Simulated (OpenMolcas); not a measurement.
**Ag²⁺ among point charges: CASSCF and CASPT2 levels and susceptibility**

How does a field of 6 point charges split the states of Ag²⁺, and what χT follows?

Method: state-averaged CASSCF and CASPT2, spin-orbit coupling by RASSI with atomic mean-field integrals. Code: OpenMolcas 26.06.

## (1) The atom as given

- Species: Ag²⁺ (silver, Z = 47, 45 electrons)
- Basis: ANO-RCC-VTZP [7s6p4d2f1g], 68 functions
- Scalar Hamiltonian: DKH2, point nucleus
- Inactive shells: 1s 2s 2p 3s 3p 3d 4s 4p
- Active space: 9 electrons in 5 orbitals (4d)
- Some configurations of this space: 4d9
- Orbitals: optimised for each spin and parity, averaged over all roots

Outer shells as boxes (Hund's rule):

4d9
```
4d [↑↓][↑↓][↑↓][↑↓][↑ ]
```

The ion sits among 6 point charges of -1.7 e arranged as an octahedron (Oh), 2.19 Å from the ion.

The work runs as a chain of OpenMolcas steps in one folder; each step below is one input file. Labels, J, g values, rates, χT and fits are worked out afterwards by a script from the matrices that RASSI stores. The input lists half of the charges; inversion (Group=XYZ) makes the rest.

## (2) GATEWAY and SEWARD: basis and integrals

Input file a.inp:

```
&GATEWAY
Coord
1

Ag 0.0 0.0 0.0
Basis=ANO-RCC-VTZP
Group=XYZ
NoMove
AngMom=0.0 0.0 0.0
AMFI
XField
3 Angstrom 0
2.190000 0.000000 0.000000 -1.700000
0.000000 2.190000 0.000000 -1.700000
0.000000 0.000000 2.190000 -1.700000
&SEWARD
```

Run with:

```sh
OMP_NUM_THREADS=1 MOLCAS_MEM=1689 MOLCAS_PROJECT=a pymolcas a.inp > a.log
```

Standard output:

```text
Basis set label: AG.ANO-RCC...7S6P4D2F1G.

      Electronic valence basis set:
      ------------------
      Associated Effective Charge  47.000000 au
      Associated Actual Charge     47.000000 au
      Nuclear Model: Point charge

      Shell  nPrim  nBasis  Cartesian Spherical Contaminant
         s      21       7        X
         p      18       6        X
         d      13       4                 X
         f       6       2                 X
         g       4       1                 X
                  Relativistic Douglas-Kroll-Hess integrals:
                    - DKH order of Hamiltonian: 2
                    - DKH order of Properties : 0
                  Atomic mean-field integrals
```

## (3) Reference wave functions, doublets of even parity, 5 roots

Input file a.inp:

```
&RASSCF
FileOrb=start.orb
Symmetry=1
Spin=2
nActEl=9 0 0
Inactive=9 9
Ras2=5 0
CIRoot=5 5 1
SDav=5
CIMx=300
Iter=120 100
PrWF=0.3
OrbListing=Nothing
MaxOrb=0
>>> COPY $Project.JobIph JOB001
```

start.orb holds the contracted functions of the basis, ordered by shell, or the orbitals of the step before.

Standard output:

```text
Wave function specifications:
      -----------------------------

      Number of closed shell electrons          36
      Number of electrons in active shells       9
      Max number of holes in RAS1 space          0
      Max nr of electrons in RAS3 space          0
      Number of inactive orbitals               18
      Number of active orbitals                  5
      Number of secondary orbitals              45
      Spin quantum number                      0.5
      State symmetry                             1
Orbital specifications:
      -----------------------

      Symmetry species                           1   2
                                                ag  au
      Frozen orbitals                            0   0
      Inactive orbitals                          9   9
      Active orbitals                            5   0
      RAS1 orbitals                              0   0
      RAS2 orbitals                              5   0
      RAS3 orbitals                              0   0
      Secondary orbitals                        22  23
      Deleted orbitals                           0   0
      Number of basis functions                 36  32
      Number of CSFs                             5
      Number of root(s) required                 5
      Iter CI   SX   CI       RASSCF       Energy    max ROT     max BLB   max BLB  Level Ln srch  Step   QN
          iter iter root      energy       change     param      element    value   shift minimum  type update
 Nr of preliminary CI iterations:   1
      Total energies have been shifted. Add                -5000.00 au
        1   1   10    0  -315.76227385    0.00E+00  -9.13E-02   12  20 1  3.10E-01*  0.04   0.00    SX    NO
        2   1   11    0  -315.83500236   -7.27E-02*  3.12E-02    8  14 2  1.35E-01*  0.20   0.00    SX    NO
        3   1   10    0  -315.84907087   -1.41E-02*  1.73E-02   12  20 1  7.01E-02*  0.12   0.00    SX    NO
        4   1   10    0  -315.85259580   -3.52E-03*  9.96E-03   11  19 1 -3.84E-02*  0.16   0.00    SX    NO
        5   1    9    0  -315.85379802   -1.20E-03*  3.32E-03   12  20 1  2.12E-02*  0.14   0.64    QN   YES
        6   1    7    0  -315.85434663   -5.49E-04*  1.37E-04   12  20 1  5.60E-04*  0.15   1.01    QN   YES
        7   1    6    0  -315.85434690   -2.71E-07*  5.82E-05   14  22 1  1.35E-04*  0.15   1.34    QN   YES
        8   1    5    0  -315.85434693   -2.80E-08*  2.44E-06   10  18 1 -1.04E-05   0.15   1.03    QN   YES
        9   1    3    0  -315.85434693   -1.11E-10  -6.44E-08    9  17 1 -8.68E-07   0.15   1.07    QN   YES
      Convergence after  9 iterations
       10   1    3    0  -315.85434693   -1.00E-11  -6.44E-08    9  17 1 -4.42E-08   0.15   1.07    QN   YES
      Natural orbitals and occupation numbers for root  1
      sym 1:   2.000000   2.000000   2.000000   2.000000   1.000000
      Natural orbitals and occupation numbers for root  2
      sym 1:   2.000000   2.000000   1.000000   2.000000   2.000000
      Natural orbitals and occupation numbers for root  3
      sym 1:   1.000000   2.000000   2.000000   2.000000   2.000000
::    RASSCF root number  1 Total energy:  -5315.86567715
::    RASSCF root number  2 Total energy:  -5315.86567715
::    RASSCF root number  3 Total energy:  -5315.84679345
::    RASSCF root number  4 Total energy:  -5315.84679345
::    RASSCF root number  5 Total energy:  -5315.84679345
```

## (4) RASSI: spin-orbit coupling between the states

Input file a.inp:

```
&RASSI
NrOfJobIphs=1 5
1 2 3 4 5
IphNames
JOB001
EJob
SpinOrbit
DIPRint=1.0
SOCoupling=1000.0
Subsets=2
Property=9
'ANGMOM' 1 'ANGMOM' 2 'ANGMOM' 3 'MLTPL  1' 1 'MLTPL  1' 2 'MLTPL  1' 3
'AMFI' 1 'AMFI' 2 'AMFI' 3
SOProperty=3
'ANGMOM' 1 'ANGMOM' 2 'ANGMOM' 3
```

Run with:

```sh
OMP_NUM_THREADS=1 MOLCAS_MEM=1689 MOLCAS_PROJECT=a pymolcas a.inp > a.log
```

Standard output:

```text
SPIN-FREE ENERGIES:
  (Shifted by EMIN (a.u.) =      -5315.8656771484)

 SF State       Relative EMIN(au)   Rel lowest level(eV)    D:o, cm**(-1)      L_eff

     1             0.0000000000        0.0000000000              0.0000         2.0
     2             0.0000000000        0.0000000000              0.0000         2.0
     3             0.0188836998        0.5138516501           4144.4931         2.0
     4             0.0188836998        0.5138516501           4144.4931         2.0
     5             0.0188836998        0.5138516501           4144.4931         2.0
     Dipole printing threshold changed to   1.00000000E+00
Eigenvalues of complex Hamiltonian:
   -----------------------------------
  (Shifted by EMIN (a.u.) =      -5315.8656771484)

 SO State       Relative EMIN(au)   Rel lowest level(eV)    D:o, cm**(-1)     J-value

     1            -0.0036780877        0.0000000000              0.0000         2.2
     2            -0.0036780877        0.0000000000              0.0000         2.2
     3            -0.0036780877        0.0000000000              0.0000         1.6
     4            -0.0036780877        0.0000000000              0.0000         1.5
     5             0.0109363307        0.3976785841           3207.4941         2.0
     6             0.0109363307        0.3976785841           3207.4941         2.0
     7             0.0265354721        0.8221528478           6631.1099         1.4
     8             0.0265354721        0.8221528478           6631.1099         1.1
     9             0.0265354721        0.8221528478           6631.1099         1.4
    10             0.0265354721        0.8221528478           6631.1099         1.1
Weights of the five most important spin-orbit-free states for each spin-orbit state.

 SO State  Total energy (au)           Spin-free states, spin, and weights
 -------------------------------------------------------------------------------------------------------
    1        -0.003678       2 0.5  0.8550    5 0.5  0.0798    4 0.5  0.0273    1 0.5  0.0233    3 0.5  0.0146
    2        -0.003678       2 0.5  0.5245    1 0.5  0.3538    4 0.5  0.0740    5 0.5  0.0251    3 0.5  0.0226
    3        -0.003678       1 0.5  0.5601    2 0.5  0.3181    5 0.5  0.0497    3 0.5  0.0482    4 0.5  0.0238
    4        -0.003678       1 0.5  0.8193    3 0.5  0.0768    2 0.5  0.0589    4 0.5  0.0372    5 0.5  0.0077
    5         0.010936       3 0.5  0.3333    5 0.5  0.3333    4 0.5  0.3333    1 0.5  0.0000    2 0.5  0.0000
    6         0.010936       3 0.5  0.3333    5 0.5  0.3333    4 0.5  0.3333    1 0.5  0.0000    2 0.5  0.0000
    7         0.026535       5 0.5  0.5853    3 0.5  0.1540    4 0.5  0.1389    2 0.5  0.1104    1 0.5  0.0114
    8         0.026535       4 0.5  0.4466    3 0.5  0.4315    1 0.5  0.1104    2 0.5  0.0114    5 0.5  0.0002
    9         0.026535       5 0.5  0.5853    3 0.5  0.1540    4 0.5  0.1389    2 0.5  0.1104    1 0.5  0.0114
   10         0.026535       4 0.5  0.4466    3 0.5  0.4315    1 0.5  0.1104    2 0.5  0.0114    5 0.5  0.0002
 -------------------------------------------------------------------------------------------------------
```

These steps: 2.2 s of run time, 1 thread of Intel Xeon Platinum 8488C (Sapphire Rapids), shared host.

Spin-free states, with their symmetry labels:

| state | degeneracy | E (cm-1) | free-ion L (%) |
| --- | --- | --- | --- |
| 2E | 2 | 0 | D (100) |
| 2T2 | 3 | 4144 | D (100) |

With spin-orbit coupling:

```tsv
E (cm-1)	Degeneracy	Label	2S+1	g
0.0	4	Γ8	2	
3207	2	Γ7	2	2.00 2.00 2.00
6631	4	Γ8	2
```

Principal g values are given for doublets only; a zero marks a field direction without first-order Zeeman splitting.

Powder χT (cm³ K/mol): 0.86 at 2 K, 0.86 at 5 K, 0.86 at 10 K, 0.86 at 20 K, 0.87 at 50 K, 0.88 at 100 K, 0.89 at 150 K, 0.90 at 200 K, 0.92 at 250 K, 0.93 at 300 K.

A ligand-field fit to the states below 45000 cm-1 gives 10Dq = 4144 cm-1, the gap between the two states.

Orbitals of the lowest block (energies include the constant potential of the surroundings):

| shell | space | energy (hartree) | mean occupation | ⟨r²⟩ (bohr²) |
| --- | --- | --- | --- | --- |
| 1s | inactive | -940.3926 | 2.000 | 0.00127 |
| 2s | inactive | -140.2761 | 2.000 | 0.0213 |
| 2p | inactive | -125.5024 | 6.000 | 0.0169 |
| 3s | inactive | -25.7616 | 2.000 | 0.154 |
| 3p | inactive | -20.7699 | 6.000 | 0.155 |
| 3d | inactive | -12.8773 | 10.000 | 0.141 |
| 4s | inactive | -2.6473 | 2.000 | 0.952 |
| 4p | inactive | -1.1104 | 6.000 | 1.15 |
| 4d | RAS2 |  | 9.000 | 2.04 |

## (5) CASPT2: IPEA 0.25, imaginary shift 0.1 (closed shells correlated: 4s 4p)

Input file a.inp:

```
>>> COPY JOB001 $Project.JobIph
&CASPT2
Multistate=5 1 2 3 4 5
NoMult
Frozen=8 6
IPEA=0.25
Imaginary=0.1
MaxIter=60
WThr=0.0 0.3 0.05
PrWF=0.5
NoMix
```

Run with:

```sh
OMP_NUM_THREADS=1 MOLCAS_MEM=1689 MOLCAS_PROJECT=a pymolcas a.inp > a.log
```

Standard output:

```text
Orbital specifications:
      -----------------------

      Symmetry species                           1   2
                                                ag  au
      Frozen orbitals                            8   6
      Inactive orbitals                          1   3
      Active orbitals                            5   0
      Secondary orbitals                        22  23
      Deleted orbitals                           0   0
      Number of basis functions                 36  32
Type of calculation                        SS-CASPT2
      Fock operator                              state-specific
      IPEA shift                                 0.25
      Real shift                                 0.00
      Imaginary shift                            0.10
      The input orbitals will be transformed to quasi-canonical
Reference energy:       -5315.8656771484
      E2 (Non-variational):      -0.5002307119
      Shift correction:          -0.0001389310
      E2 (Variational):          -0.5003696429
      Total energy:           -5316.3660467913
      Residual norm:              0.0000002406
      Reference weight:           0.93273
      Contributions to the CASPT2 correlation energy
      Active & Virtual Only:         -0.2378248974
      One Inactive Excited:          -0.1912483984
      Two Inactive Excited:          -0.0711574162
Reference energy:       -5315.8656771484
      E2 (Non-variational):      -0.5002407844
      Shift correction:          -0.0001392757
      E2 (Variational):          -0.5003800601
      Total energy:           -5316.3660572085
      Residual norm:              0.0000002358
      Reference weight:           0.93271
      Contributions to the CASPT2 correlation energy
      Active & Virtual Only:         -0.2378351275
      One Inactive Excited:          -0.1912482032
      Two Inactive Excited:          -0.0711574536
::    CASPT2 Root  1     Total energy:  -5316.36604679
::    CASPT2 Root  2     Total energy:  -5316.36605721
::    CASPT2 Root  3     Total energy:  -5316.34587856
::    CASPT2 Root  4     Total energy:  -5316.34588566
::    CASPT2 Root  5     Total energy:  -5316.34553138
```

This run: 0.97 s of run time, 1 thread of Intel Xeon Platinum 8488C (Sapphire Rapids), shared host.

SS-CASPT2: lowest energy less the reference's lowest, -0.5004 hartree; reference weights 0.933.

States without spin-orbit coupling:

| state | degeneracy | E (cm-1) | free-ion L (%) |
| --- | --- | --- | --- |
| 2E | 2 | 0 | D (100) |
| 2T2 | 3 | 4452 | D (100) |

With spin-orbit coupling:

```json
{"E (cm-1)": "0", "Degeneracy": "4", "Label": "Γ8", "2S+1": "2", "g": ""}
{"E (cm-1)": "3480", "Degeneracy": "2", "Label": "Γ7", "2S+1": "2", "g": "2.00 2.00 2.00"}
{"E (cm-1)": "6870", "Degeneracy": "4", "Label": "Γ8", "2S+1": "2", "g": ""}
```

Powder χT (cm³ K/mol): 0.84 at 2 K, 0.84 at 5 K, 0.84 at 10 K, 0.84 at 20 K, 0.85 at 50 K, 0.86 at 100 K, 0.87 at 150 K, 0.88 at 200 K, 0.89 at 250 K, 0.91 at 300 K.

A ligand-field fit to the states below 45000 cm-1 gives 10Dq = 4452 cm-1, the gap between the two states.

## (6) The methods side by side

A. CASSCF
B. SS-CASPT2, IPEA 0.25, imaginary shift 0.1 (closed shells correlated: 4s 4p)

| method | ground state | first state of that spin (cm-1) | first gap with spin-orbit (cm-1) | χT at 300 K |
| --- | --- | --- | --- | --- |
| A | 2E | 2T2 4144 | 3207.5 | 0.93 |
| B | 2E | 2T2 4452 | 3479.4 | 0.91 |

## (7) Outcome

| quantity | value |
| --- | --- |
| method | SS-CASPT2, IPEA 0.25, imaginary shift 0.1 (closed shells correlated: 4s 4p) |
| spin-free ground state | 2E, 2-fold in its orbital part |
| first state of the same spin within the active space | 2T2 at 4450 cm⁻¹ |
| lowest level | 4-fold Γ8 |
| next level | 3479.4 cm⁻¹ |
| χT at 300 K | 0.91 cm³ K/mol |
| effective moment at 300 K | 2.69 μB |

Cost by method:

| method | time of its own steps | time with the reference |
| --- | --- | --- |
| A. CASSCF | 2.2 s | 2.2 s |
| B. SS-CASPT2, IPEA 0.25, imaginary shift 0.1, +4s 4p | 0.97 s | 3.2 s |

Times are of one thread on a shared host.

In words: The spin-free ground state (2E) comes to 100 % from free-ion D terms and keeps the highest spin of the shell. χT at 300 K is 0.91, against 0.38 cm³ K/mol for the spin alone, so orbital moment adds to it. A ligand-field fit to the states below 45000 cm-1 gives 10Dq = 4452 cm-1, the gap between the two states. CASPT2 does not keep the components of a term degenerate, and the means are used. An orbital doublet at a regular site is open to a Jahn-Teller distortion, which this geometry leaves out. The field of point charges can differ much from that of real complexes. This is an electrostatic model: the charges have no orbitals.
